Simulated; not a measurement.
# CHGeSi (doublet): relaxing a cheap start

Where does this start of CHGeSi (doublet) end when it is relaxed?

Computed with an electronic-structure code, Gaussian basis. Level: UKS PBE0/def2-TZVP.

## 1. The starting structure

4 atoms, charge 0, spin multiplicity 2.

Atoms are counted from 1 here; the program's logs count them from 0.

Bond lengths: C1–Si2 1.771 Å, C1–Ge3 1.957 Å, Si2–Ge3 2.417 Å, Si2–H4 1.464 Å. Angles: Si2–C1–Ge3 80.7°, C1–Si2–Ge3 53.0°, C1–Si2–H4 151.9°, Ge3–Si2–H4 155.1°, C1–Ge3–Si2 46.3°.

As a file:

| atom | x (Å) | y (Å) | z (Å) |
| --- | --- | --- | --- |
| C1 | -1.3617 | -0.3107 | -0.0021 |
| Si2 | -0.8832 | 1.3939 | 0.0199 |
| Ge3 | 0.5833 | -0.5267 | -0.0079 |
| H4 | -1.1989 | 2.8233 | 0.0394 |

The start was built by rule and, where that kept it together, relaxed with GFN2-xTB. Sticks and bond lists go by distance. No spin-orbit coupling is included. 

## 2. The run

File in.yaml:

```yaml
crystal:
  periodic: [false, false, false]
  atoms:
    - {symbol: C, position_ang: [-1.361687, -0.310738, -0.002098]}
    - {symbol: Si, position_ang: [-0.883191, 1.393910, 0.019912]}
    - {symbol: Ge, position_ang: [0.583261, -0.526738, -0.007899]}
    - {symbol: H, position_ang: [-1.198919, 2.823331, 0.039445]}
basis:
  gaussian: {orbitals: def2-TZVP}
magnetization: {spin_polarized: true, initial_magnetization: 1}
hamiltonian: {xc: pbe0}
relax: {f_tol: 0.004, max_steps: 80}
```

Started as:

```
$ dft run in.yaml --threads 1 --pin off --events-out ev --progress --plain --max-ram 2176MiB
```

What it wrote:

```text
Functional definition: PBE0
  name "PBE0"
  cite "Adamo & Barone, J. Chem. Phys. 110, 6158 (1999) doi:10.1063/1.478522"
  cite "Perdew, Burke & Ernzerhof, Phys. Rev. Lett. 77, 3865 (1996) doi:10.1103/PhysRevLett.77.3865"
  parent pbe
  parameter a = 0.25
  parameter kappa = 0.804
  parameter beta = 0.06672455060314922
  exchange = (1 - a)*pbe_x(kappa = kappa, mu = beta*pi^2/3) + a*exact_x
  correlation = pbe_c(beta = beta)
893 factors; their error is unknown
mean field evaluation 1: about -65420.8482 eV, gradient 4.8e1 eV
mean field evaluation 2: about -65362.2119 eV, gradient 8.3e1 eV
mean field evaluation 4: about -65432.7506 eV, gradient 8.3e0 eV
mean field evaluation 8: about -65433.1866 eV, gradient 3.0e-1 eV
mean field evaluation 16: about -65433.4971 eV, gradient 2.7e-3 eV
mean field -65433.49705094 eV, -2404.6366642049 hartree, gradient 7.2e-5 eV, S^2 0.762592; 0 other end points of the search recorded, 0 dependent functions left out
the calculation of the forces begins
reference -65433.49707517 eV, -2404.6366650954 hartree; 27, 26 occupied and 95, 96 virtual orbitals, 893 factors
relax step   1: F+E_penalty+E_count = -65433.49705094 eV  Δ(F+E_penalty+E_count) = +0.000e0 eV  max|allowed force component| = 1.971e0 eV/Å  Δτ_max = 0.0000 Å  (42 SCF iters, accepted)
these checks for a lower state are left out or cut short: starts, cluster_reference, orbital_swaps, neighbouring_geometries, increment
893 factors; their error is unknown
mean field evaluation 32: about -65433.6188 eV, gradient 1.6e-5 eV
mean field -65433.61884235 eV, -2404.6411399566 hartree, gradient 1.6e-5 eV, S^2 0.764525; 0 other end points of the search recorded, 0 dependent functions left out
the calculation of the forces begins
reference -65433.61886644 eV, -2404.6411408420 hartree; 27, 26 occupied and 95, 96 virtual orbitals, 893 factors
relax step   2: F+E_penalty+E_count = -65433.61884235 eV  Δ(F+E_penalty+E_count) = -1.218e-1 eV  max|allowed force component| = 7.075e-1 eV/Å  Δτ_max = 0.0777 Å  (43 SCF iters, accepted)
these checks for a lower state are left out or cut short: starts, cluster_reference, orbital_swaps, neighbouring_geometries, increment
893 factors; their error is unknown
mean field -65433.69720121 eV, -2404.6440195915 hartree, gradient 1.7e-5 eV, S^2 0.771809; 0 other end points of the search recorded, 0 dependent functions left out
the calculation of the forces begins
reference -65433.69722514 eV, -2404.6440204711 hartree; 27, 26 occupied and 95, 96 virtual orbitals, 893 factors
relax step   3: F+E_penalty+E_count = -65433.69720121 eV  Δ(F+E_penalty+E_count) = -7.836e-2 eV  max|allowed force component| = 9.083e-1 eV/Å  Δτ_max = 0.1208 Å  (46 SCF iters, accepted)
these checks for a lower state are left out or cut short: starts, cluster_reference, orbital_swaps, neighbouring_geometries, increment
893 factors; their error is unknown
mean field -65433.71962227 eV, -2404.6448435502 hartree, gradient 1.9e-5 eV, S^2 0.776736; 0 other end points of the search recorded, 0 dependent functions left out
the calculation of the forces begins
reference -65433.71964622 eV, -2404.6448444306 hartree; 27, 26 occupied and 95, 96 virtual orbitals, 893 factors
relax step   4: F+E_penalty+E_count = -65433.71962227 eV  Δ(F+E_penalty+E_count) = -2.242e-2 eV  max|allowed force component| = 5.035e-1 eV/Å  Δτ_max = 0.0436 Å  (43 SCF iters, accepted)
these checks for a lower state are left out or cut short: starts, cluster_reference, orbital_swaps, neighbouring_geometries, increment
893 factors; their error is unknown
mean field -65433.73168861 eV, -2404.6452869803 hartree, gradient 2.4e-5 eV, S^2 0.782609; 0 other end points of the search recorded, 0 dependent functions left out
the calculation of the forces begins
reference -65433.73171270 eV, -2404.6452878655 hartree; 27, 26 occupied and 95, 96 virtual orbitals, 893 factors
relax step   5: F+E_penalty+E_count = -65433.73168861 eV  Δ(F+E_penalty+E_count) = -1.207e-2 eV  max|allowed force component| = 2.139e-1 eV/Å  Δτ_max = 0.0604 Å  (43 SCF iters, accepted)
these checks for a lower state are left out or cut short: starts, cluster_reference, orbital_swaps, neighbouring_geometries, increment
893 factors; their error is unknown
mean field evaluation 64: about -65433.7334 eV, gradient 1.6e-5 eV
mean field -65433.73344335 eV, -2404.6453514655 hartree, gradient 1.6e-5 eV, S^2 0.783479; 0 other end points of the search recorded, 0 dependent functions left out
the calculation of the forces begins
reference -65433.73346745 eV, -2404.6453523512 hartree; 27, 26 occupied and 95, 96 virtual orbitals, 893 factors
relax step   6: F+E_penalty+E_count = -65433.73344335 eV  Δ(F+E_penalty+E_count) = -1.755e-3 eV  max|allowed force component| = 3.973e-2 eV/Å  Δτ_max = 0.0109 Å  (45 SCF iters, accepted)
these checks for a lower state are left out or cut short: starts, cluster_reference, orbital_swaps, neighbouring_geometries, increment
893 factors; their error is unknown
mean field -65433.73358833 eV, -2404.6453567934 hartree, gradient 1.4e-5 eV, S^2 0.783942; 0 other end points of the search recorded, 0 dependent functions left out
the calculation of the forces begins
reference -65433.73361243 eV, -2404.6453576792 hartree; 27, 26 occupied and 95, 96 virtual orbitals, 893 factors
relax step   7: F+E_penalty+E_count = -65433.73358833 eV  Δ(F+E_penalty+E_count) = -1.450e-4 eV  max|allowed force component| = 7.498e-3 eV/Å  Δτ_max = 0.0067 Å  (43 SCF iters, accepted)
these checks for a lower state are left out or cut short: starts, cluster_reference, orbital_swaps, neighbouring_geometries, increment
893 factors; their error is unknown
mean field -65433.73359840 eV, -2404.6453571636 hartree, gradient 1.2e-5 eV, S^2 0.784195; 0 other end points of the search recorded, 0 dependent functions left out
the calculation of the forces begins
reference -65433.73362250 eV, -2404.6453580492 hartree; 27, 26 occupied and 95, 96 virtual orbitals, 893 factors
relax step   8: F+E_penalty+E_count = -65433.73359840 eV  Δ(F+E_penalty+E_count) = -1.007e-5 eV  max|allowed force component| = 6.738e-3 eV/Å  Δτ_max = 0.0034 Å  (44 SCF iters, accepted)
these checks for a lower state are left out or cut short: starts, cluster_reference, orbital_swaps, neighbouring_geometries, increment
893 factors; their error is unknown
mean field -65433.73360188 eV, -2404.6453572914 hartree, gradient 4.3e-5 eV, S^2 0.784166; 0 other end points of the search recorded, 0 dependent functions left out
the calculation of the forces begins
reference -65433.73362598 eV, -2404.6453581771 hartree; 27, 26 occupied and 95, 96 virtual orbitals, 893 factors
relax step   9: F+E_penalty+E_count = -65433.73360188 eV  Δ(F+E_penalty+E_count) = -3.477e-6 eV  max|allowed force component| = 8.481e-4 eV/Å  Δτ_max = 0.0008 Å  (30 SCF iters, accepted)
893 factors; their error is unknown
mean field evaluation 96: about -65433.4198 eV, gradient 4.0e-1 eV
mean field -65433.73360188 eV, -2404.6453572914 hartree, gradient 4.3e-5 eV, S^2 0.784166; 1 other end points of the search recorded, 0 dependent functions left out
the calculation of the forces begins
reference -65433.73362598 eV, -2404.6453581771 hartree; 27, 26 occupied and 95, 96 virtual orbitals, 893 factors
Total energy: -65433.73362598 eV, -2404.6453581771 hartree
Atom 0 at    -1.255433    -0.114705     0.000356 Å, force    -0.000135    -0.000752    -0.000010 eV/Å
Atom 1 at    -0.621457     1.495573     0.020875 Å, force     0.000319    -0.000003    -0.000001 eV/Å
Atom 2 at     0.483349    -0.739227    -0.010582 Å, force     0.000095    -0.000093    -0.000001 eV/Å
Atom 3 at    -1.466995     2.738124     0.038711 Å, force    -0.000279     0.000848     0.000012 eV/Å
Dipole moment:     0.228948     0.136057     0.001470 e Å
```

Wall time 56 s (1 thread of Intel Xeon Platinum 8488C, shared host); peak memory 0.33 GiB.

Energy and force along the way:

| step | energy from step 1 (eV) | largest force component (eV/Å) |
| --- | --- | --- |
| 1 | 0.0000 | 1.9712 |
| 2 | -0.1218 | 0.7075 |
| 3 | -0.2002 | 0.9083 |
| 4 | -0.2226 | 0.5035 |
| 5 | -0.2346 | 0.2139 |
| 6 | -0.2364 | 0.0397 |
| 7 | -0.2365 | 0.0075 |
| 8 | -0.2365 | 0.0067 |
| 9 | -0.2366 | 0.0008 |

Bond lengths before and after, largest changes first:

| bond | before (Å) | after (Å) | change (Å) |
| --- | --- | --- | --- |
| C1–Ge3 | 1.957 | 1.848 | -0.109 |
| Si2–Ge3 | 2.417 | 2.493 | +0.077 |
| C1–Si2 | 1.771 | 1.731 | -0.040 |
| Si2–H4 | 1.464 | 1.503 | +0.039 |

Mulliken charges at the end point, from the report:

| atom | value (e) |
| --- | --- |
| C1 | -0.21 |
| Si2 | 0.02 |
| Ge3 | 0.18 |
| H4 | 0.02 |

At the end: Bond lengths: C1–Si2 1.731 Å, C1–Ge3 1.848 Å, Si2–Ge3 2.493 Å, Si2–H4 1.503 Å. Angles: Si2–C1–Ge3 88.3°, C1–Si2–Ge3 47.8°, C1–Si2–H4 124.3°, Ge3–Si2–H4 172.1°, C1–Ge3–Si2 43.9°.

## 3. Results

| quantity | value |
| --- | --- |
| steps | 9 |
| energy gained | 0.237 eV |
| shift from the start (rms) | 0.256 Å |
| total energy | -65433.7336 eV |
| dipole moment | 1.28 D |
| ⟨S²⟩ | 0.784 |

In words: The bonds of the start are those of the end. C1–Ge3 went from 1.957 to 1.848 Å. No vibrations were run, so this is a stationary point, not a proven minimum, and this spin need not be the ground state's.
